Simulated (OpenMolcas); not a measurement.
# Ho⁴⁺: CASSCF and CASPT2 terms and fine-structure levels, part 2 of 4

Wanted: the level scheme of Ho⁴⁺ from active-space wave functions, then second-order correlation under several settings.

OpenMolcas 26.06; ANO-RCC-VQZP, DKH2, active space 9 electrons in 7 orbitals (4f), orbitals: ground spin, each parity.

## (7) CASPT2: IPEA 0 (closed shells correlated: none), extended multistate

File a.inp:

```
>>> COPY JOB001 $Project.JobIph
&CASPT2
XMultistate=21 1 2 3 4 5 6 7 8 9 10 11 12 13 14 15 16 17 18 19 20 21
Frozen=15 12
IPEA=0.0
MaxIter=60
WThr=0.0 0.3 0.05
PrWF=0.5
NoMix
>>> COPY JOB002 $Project.JobIph
&CASPT2
XMultistate=108 1 2 3 4 5 6 7 8 9 10 11 12 13 14 15 16 17 18 19 20 21
22 23 24 25 26 27 28 29 30 31 32 33 34 35 36 37 38 39 40 41 42 43 44 45
46 47 48 49 50 51 52 53 54 55 56 57 58 59 60 61 62 63 64 65 66 67 68 69
70 71 72 73 74 75 76 77 78 79 80 81 82 83 84 85 86 87 88 89 90 91 92 93
94 95 96 97 98 99 100 101 102 103 104 105 106 107 108
Frozen=15 12
IPEA=0.0
MaxIter=60
WThr=0.0 0.3 0.05
PrWF=0.5
NoMix
>>> COPY JOB003 $Project.JobIph
&CASPT2
XMultistate=63 1 2 3 4 5 6 7 8 9 10 11 12 13 14 15 16 17 18 19 20 21 22
23 24 25 26 27 28 29 30 31 32 33 34 35 36 37 38 39 40 41 42 43 44 45 46
47 48 49 50 51 52 53 54 55 56 57 58 59 60 61 62 63
Frozen=15 12
IPEA=0.0
MaxIter=60
WThr=0.0 0.3 0.05
PrWF=0.5
NoMix
```

What it wrote:

```text
Orbital specifications:
      -----------------------

      Symmetry species                           1   2
                                                ag  au
      Frozen orbitals                           15  12
      Inactive orbitals                          0   0
      Active orbitals                            0   7
      Secondary orbitals                        51  55
      Deleted orbitals                           0   0
      Number of basis functions                 66  74
Type of calculation                        XMS-CASPT2
      Fock operator                              state-average
      IPEA shift                                 0.00
      Real shift                                 0.00
      Imaginary shift                            0.00
      The input orbitals will be transformed to quasi-canonical
      The input states will be rotated to diagonalize the Fock operator
Reference energy:      -12602.1418691238
      E2 (Non-variational):      -0.2737920091
      E2 (Variational):          -0.2737920139
      Total energy:          -12602.4156611377
      Residual norm:              0.0000000979
      Reference weight:           0.97395
      Contributions to the CASPT2 correlation energy
      Active & Virtual Only:         -0.2737920091
      One Inactive Excited:           0.0000000000
      Two Inactive Excited:           0.0000000000
Reference energy:      -12602.1418691238
      E2 (Non-variational):      -0.2820722947
      E2 (Variational):          -0.2820722998
      Total energy:          -12602.4239414236
      Residual norm:              0.0000000996
      Reference weight:           0.97264
      Contributions to the CASPT2 correlation energy
      Active & Virtual Only:         -0.2820722947
      One Inactive Excited:           0.0000000000
      Two Inactive Excited:           0.0000000000
::    XMS-CASPT2 Root  1     Total energy: -12602.41413963
::    XMS-CASPT2 Root  2     Total energy: -12602.41413931
::    XMS-CASPT2 Root  3     Total energy: -12602.41412381
::    XMS-CASPT2 Root  4     Total energy: -12602.41412017
::    XMS-CASPT2 Root  5     Total energy: -12602.41411454
::    XMS-CASPT2 Root  6     Total energy: -12602.41410995
::    XMS-CASPT2 Root  7     Total energy: -12602.41409683
::    XMS-CASPT2 Root  8     Total energy: -12602.41409173
::    XMS-CASPT2 Root  9     Total energy: -12602.41405194
::    XMS-CASPT2 Root 10     Total energy: -12602.41404687
::    XMS-CASPT2 Root 11     Total energy: -12602.41403446
::    XMS-CASPT2 Root 12     Total energy: -12602.38169329
::    XMS-CASPT2 Root 13     Total energy: -12602.38168925
::    XMS-CASPT2 Root 14     Total energy: -12602.38164852
::    XMS-CASPT2 Root 15     Total energy: -12602.38164202
::    XMS-CASPT2 Root 16     Total energy: -12602.38156969
::    XMS-CASPT2 Root 17     Total energy: -12602.38156686
::    XMS-CASPT2 Root 18     Total energy: -12602.38154966
::    XMS-CASPT2 Root 19     Total energy: -12602.26146287
::    XMS-CASPT2 Root 20     Total energy: -12602.26146069
::    XMS-CASPT2 Root 21     Total energy: -12602.26138662
Orbital specifications:
      -----------------------

      Symmetry species                           1   2
                                                ag  au
      Frozen orbitals                           15  12
      Inactive orbitals                          0   0
      Active orbitals                            0   7
      Secondary orbitals                        51  55
      Deleted orbitals                           0   0
      Number of basis functions                 66  74
Type of calculation                        XMS-CASPT2
      Fock operator                              state-average
      IPEA shift                                 0.00
      Real shift                                 0.00
      Imaginary shift                            0.00
      The input orbitals will be transformed to quasi-canonical
      The input states will be rotated to diagonalize the Fock operator
Reference energy:      -12602.0182740234
      E2 (Non-variational):      -0.2801222713
      E2 (Variational):          -0.2801222761
      Total energy:          -12602.2983962995
      Residual norm:              0.0000000982
      Reference weight:           0.97406
      Contributions to the CASPT2 correlation energy
      Active & Virtual Only:         -0.2801222713
      One Inactive Excited:           0.0000000000
      Two Inactive Excited:           0.0000000000
Reference energy:      -12602.0182740234
      E2 (Non-variational):      -0.2780031839
      E2 (Variational):          -0.2780031888
      Total energy:          -12602.2962772121
      Residual norm:              0.0000000978
      Reference weight:           0.97433
      Contributions to the CASPT2 correlation energy
      Active & Virtual Only:         -0.2780031839
      One Inactive Excited:           0.0000000000
      Two Inactive Excited:           0.0000000000
::    XMS-CASPT2 Root  1     Total energy: -12602.29581735
::    XMS-CASPT2 Root  2     Total energy: -12602.29580854
::    XMS-CASPT2 Root  3     Total energy: -12602.29580340
::    XMS-CASPT2 Root  4     Total energy: -12602.29580149
::    XMS-CASPT2 Root  5     Total energy: -12602.29579564
::    XMS-CASPT2 Root  6     Total energy: -12602.29579243
::    XMS-CASPT2 Root  7     Total energy: -12602.29579093
::    XMS-CASPT2 Root  8     Total energy: -12602.29474983
::    XMS-CASPT2 Root  9     Total energy: -12602.29474352
::    XMS-CASPT2 Root 10     Total energy: -12602.29470119
::    XMS-CASPT2 Root 11     Total energy: -12602.29469595
::    XMS-CASPT2 Root 12     Total energy: -12602.29469465
::    XMS-CASPT2 Root 13     Total energy: -12602.29469031
::    XMS-CASPT2 Root 14     Total energy: -12602.29468703
::    XMS-CASPT2 Root 15     Total energy: -12602.29468628
::    XMS-CASPT2 Root 16     Total energy: -12602.29468338
::    XMS-CASPT2 Root 17     Total energy: -12602.29468212
::    XMS-CASPT2 Root 18     Total energy: -12602.29468048
::    XMS-CASPT2 Root 19     Total energy: -12602.29467477
::    XMS-CASPT2 Root 20     Total energy: -12602.29467065
::    XMS-CASPT2 Root 21     Total energy: -12602.29063359
::    XMS-CASPT2 Root 22     Total energy: -12602.29063223
::    XMS-CASPT2 Root 23     Total energy: -12602.29062824
::    XMS-CASPT2 Root 24     Total energy: -12602.29062327
::    XMS-CASPT2 Root 25     Total energy: -12602.29061947
::    XMS-CASPT2 Root 26     Total energy: -12602.29061620
::    XMS-CASPT2 Root 27     Total energy: -12602.29061430
::    XMS-CASPT2 Root 28     Total energy: -12602.29061089
::    XMS-CASPT2 Root 29     Total energy: -12602.29060849
::    XMS-CASPT2 Root 30     Total energy: -12602.28559207
Orbital specifications:
      -----------------------

      Symmetry species                           1   2
                                                ag  au
      Frozen orbitals                           15  12
      Inactive orbitals                          0   0
      Active orbitals                            0   7
      Secondary orbitals                        51  55
      Deleted orbitals                           0   0
      Number of basis functions                 66  74
Type of calculation                        XMS-CASPT2
      Fock operator                              state-average
      IPEA shift                                 0.00
      Real shift                                 0.00
      Imaginary shift                            0.00
      The input orbitals will be transformed to quasi-canonical
      The input states will be rotated to diagonalize the Fock operator
Reference energy:      -12601.9562523731
      E2 (Non-variational):      -0.2767058788
      E2 (Variational):          -0.2767058835
      Total energy:          -12602.2329582567
      Residual norm:              0.0000000980
      Reference weight:           0.97473
      Contributions to the CASPT2 correlation energy
      Active & Virtual Only:         -0.2767058788
      One Inactive Excited:           0.0000000000
      Two Inactive Excited:           0.0000000000
Reference energy:      -12601.9562523731
      E2 (Non-variational):      -0.2764355280
      E2 (Variational):          -0.2764355328
      Total energy:          -12602.2326879059
      Residual norm:              0.0000000979
      Reference weight:           0.97477
      Contributions to the CASPT2 correlation energy
      Active & Virtual Only:         -0.2764355280
      One Inactive Excited:           0.0000000000
      Two Inactive Excited:           0.0000000000
::    XMS-CASPT2 Root  1     Total energy: -12602.23121243
::    XMS-CASPT2 Root  2     Total energy: -12602.23121025
::    XMS-CASPT2 Root  3     Total energy: -12602.23120780
::    XMS-CASPT2 Root  4     Total energy: -12602.23120550
::    XMS-CASPT2 Root  5     Total energy: -12602.23120473
::    XMS-CASPT2 Root  6     Total energy: -12602.23120165
::    XMS-CASPT2 Root  7     Total energy: -12602.23120027
::    XMS-CASPT2 Root  8     Total energy: -12602.23119980
::    XMS-CASPT2 Root  9     Total energy: -12602.23119908
::    XMS-CASPT2 Root 10     Total energy: -12602.23119573
::    XMS-CASPT2 Root 11     Total energy: -12602.23119512
::    XMS-CASPT2 Root 12     Total energy: -12602.23119326
::    XMS-CASPT2 Root 13     Total energy: -12602.23119206
::    XMS-CASPT2 Root 14     Total energy: -12602.23118662
::    XMS-CASPT2 Root 15     Total energy: -12602.23118498
::    XMS-CASPT2 Root 16     Total energy: -12602.23118146
::    XMS-CASPT2 Root 17     Total energy: -12602.23118096
::    XMS-CASPT2 Root 18     Total energy: -12602.22625557
::    XMS-CASPT2 Root 19     Total energy: -12602.22625330
::    XMS-CASPT2 Root 20     Total energy: -12602.22625102
::    XMS-CASPT2 Root 21     Total energy: -12602.22625000
::    XMS-CASPT2 Root 22     Total energy: -12602.22624849
::    XMS-CASPT2 Root 23     Total energy: -12602.22624625
::    XMS-CASPT2 Root 24     Total energy: -12602.22624307
::    XMS-CASPT2 Root 25     Total energy: -12602.22624275
::    XMS-CASPT2 Root 26     Total energy: -12602.22624168
::    XMS-CASPT2 Root 27     Total energy: -12602.22624087
::    XMS-CASPT2 Root 28     Total energy: -12602.22623937
::    XMS-CASPT2 Root 29     Total energy: -12602.22623765
::    XMS-CASPT2 Root 30     Total energy: -12602.22623620
```

Time for this run: 4.7 min (1 thread of Arm Neoverse V2, shared host).

XMS-CASPT2: lowest energy less the reference's lowest, -0.2722 hartree; reference weights 0.972 to 0.975.

Fine-structure levels, from the RASSI matrix with the averaged CASPT2 term energies on its diagonal:

```tsv
Configuration	Term	J	E (cm⁻¹)	g	Leading %
4f⁹	⁶H°	15/2	0.0	1.326	94
4f⁹	⁶H°	13/2	4230	1.277	96
4f⁹	⁶H°	11/2	7160	1.205	94
4f⁹	⁶H°	9/2	9440	1.074	94
4f⁹	⁶F°	11/2	10040	1.445	95
4f⁹	⁶H°	7/2	11200	0.835	93
4f⁹	⁶F°	9/2	11700	1.421	89
4f⁹	⁶H°	5/2	12560	0.306	93
4f⁹	⁶F°	7/2	14030	1.384	91
4f⁹	⁶F°	5/2	15780	1.307	93
4f⁹	⁶F°	3/2	16710	1.073	91
4f⁹	⁶F°	1/2	17170	-0.600	90
4f⁹	⁴F°	9/2	26470	1.306	71
4f⁹	⁴I°	15/2	26580	1.141	56
4f⁹	⁴G°(1)	11/2	28960	1.265	92
4f⁹	⁴M°	21/2	30990	1.138	94
4f⁹	⁴I°	13/2	31070	1.077	73
4f⁹	⁴K°	17/2	31520	1.100	47
4f⁹	⁴F°	7/2	31650	1.207	64
4f⁹	⁴M°	19/2	32860	1.092	70
4f⁹	⁴P°	3/2	34600	1.477	33
4f⁹	⁴M°	15/2	34630	0.939	49
4f⁹	⁴I°	11/2	34710	0.955	84
4f⁹	⁴F°	5/2	35610	1.128	44
```


```
          upper            lower  type  λ (nm)   A (s-1)  branching %
   4f⁹ ⁴M°_15/2     4f⁹ ⁶H°_15/2    M1   288.8  6.60e+00         40.7
 4f⁹ ⁴G°_9/2(1)     4f⁹ ⁶H°_11/2    M1     340  2.73e+01         56.2
   4f⁹ ⁴I°_11/2     4f⁹ ⁶H°_11/2    M1     363  1.06e+01         47.2
   4f⁹ ⁴I°_13/2     4f⁹ ⁶H°_13/2    M1   372.6  2.24e+01         62.5
    4f⁹ ⁴I°_9/2      4f⁹ ⁶H°_7/2    M1     374  8.55e+00         43.2
   4f⁹ ⁴I°_15/2     4f⁹ ⁶H°_15/2    M1   376.2  3.39e+01         88.8
    4f⁹ ⁶P°_7/2      4f⁹ ⁶F°_9/2    M1   380.9  1.21e+01         56.5
   4f⁹ ⁴I°_11/2      4f⁹ ⁶H°_9/2    M1   395.6  8.44e+00         37.6
    4f⁹ ⁶P°_5/2      4f⁹ ⁶H°_5/2    M1   396.9  2.41e+00         28.6
4f⁹ ⁴G°_11/2(1)     4f⁹ ⁶H°_13/2    M1   404.4  3.67e+01         87.8
    4f⁹ ⁴F°_7/2      4f⁹ ⁶H°_9/2    M1   450.2  5.83e+00         23.0
    4f⁹ ⁴F°_5/2      4f⁹ ⁶F°_7/2    M1   463.3  9.97e+00         37.2
    4f⁹ ⁴P°_3/2      4f⁹ ⁶F°_5/2    M1   531.2  1.77e+01         84.6
    4f⁹ ⁴F°_9/2     4f⁹ ⁶F°_11/2    M1   608.4  2.25e+01         63.3
   4f⁹ ⁴M°_15/2     4f⁹ ⁴I°_15/2    M1    1243  7.49e+00         46.2
 4f⁹ ⁴G°_9/2(1)  4f⁹ ⁴G°_11/2(1)    M1    1313  1.15e+01         23.7
    4f⁹ ⁶P°_5/2      4f⁹ ⁴F°_7/2    M1    1636  2.42e+00         28.7
   4f⁹ ⁴M°_17/2     4f⁹ ⁴K°_17/2    M1    1912  2.09e+00         50.2
   4f⁹ ⁴K°_17/2     4f⁹ ⁴I°_15/2    M1    2025  8.64e-01         61.0
   4f⁹ ⁶H°_13/2     4f⁹ ⁶H°_15/2    M1    2363  3.82e+00        100.0
   4f⁹ ⁴M°_17/2     4f⁹ ⁴M°_19/2    M1    2568  1.60e+00         38.4
   4f⁹ ⁶H°_11/2     4f⁹ ⁶H°_13/2    M1    3411  2.22e+00        100.0
```

No electric-quadrupole rates were computed, so the branching of forbidden lines counts M1 decays alone.

(Continued in part 3 of 4.)
